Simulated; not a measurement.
# ZrBrN under changes of volume

One of the cells (22.422 Å³/atom); the others are scaled copies at fixed shape and fractional positions:

```
Zr Br N
1.0
     3.61974    0.00000    0.00000
     0.00000    4.11929    0.00000
     0.00000    0.00000    9.02239
Zr Br N
2 2 2
Direct
  0.50000 0.00000 0.90199
  0.00000 0.50000 0.09801
  0.50000 0.50000 0.32986
  0.00000 0.00000 0.67014
  0.50000 0.50000 0.96949
  0.00000 0.00000 0.03051
```

The cell is a database's computed one.

| Quantity | Value |
| --- | --- |
| Program | unnamed code |
| Functional | PBE |
| Potentials or basis | built-in PAW |
| Cutoff | 420 eV (not typed: the program's choice for these potentials) |
| k mesh | 7 × 7 × 3 |
| Occupations | fermi-dirac, width 0.05 eV |
| Spin | no spin polarisation |

```csv
volume (Å³/atom),energy over the lowest point (meV/atom),pressure (GPa),gap on the mesh (eV),largest force (eV/Å)
21.076,36.71,8.2,1.83,0.647
21.525,?,?,?,?
21.973,5.62,3.1,1.82,0.223
22.422,0.00,0.9,1.82,0.054
22.870,0.17,-1.0,1.81,0.254
23.319,5.55,-2.8,1.80,0.440
23.767,15.64,-4.4,1.79,0.612
```

What does the run at 21.525 Å³/atom give?

Energy over the lowest point 17.62 meV/atom; pressure 5.5 GPa; gap on the mesh 1.83 eV; largest force 0.409 eV/Å.

Worked out: A Birch-Murnaghan fit of order 3 (a polynomial in V^(-2/3)) to the other rows has its minimum at 22.63 Å³/atom with B0 = V·E''(V) = 99 GPa and B' = 4.1 at fixed shape and positions, which overstates the stiffness. It gives 17.61 meV/atom at 21.525 Å³/atom, against the run's 17.62, and -dE/dV = 5.5 GPa, against 5.5. 

Energies are extrapolated to zero smearing.

Caveats: odd divisions of the mesh miss points on the zone boundary, where band edges often lie, so the gap on the mesh can be too wide; this functional lacks dispersion, which binds the layers, so the pressure and a relaxed spacing across them are unreliable.

A mesh can miss the band edges. Spin-orbit coupling on Br, Zr is left out.

Run times: 7 timed runs behind this (PBE single point; inputs of 6 atoms) took 4.7 to 7.3 s of wall time each (median 6.6 s), on one thread of Intel Xeon at 2.3 GHz. Launch command: `dft run input.yaml --threads 1 --pin off --max-ram 3584MiB --backend cpu --events-out ev --progress --plain --runs-dir out`. The hosts were shared, so the times are rough. The program was a development build.
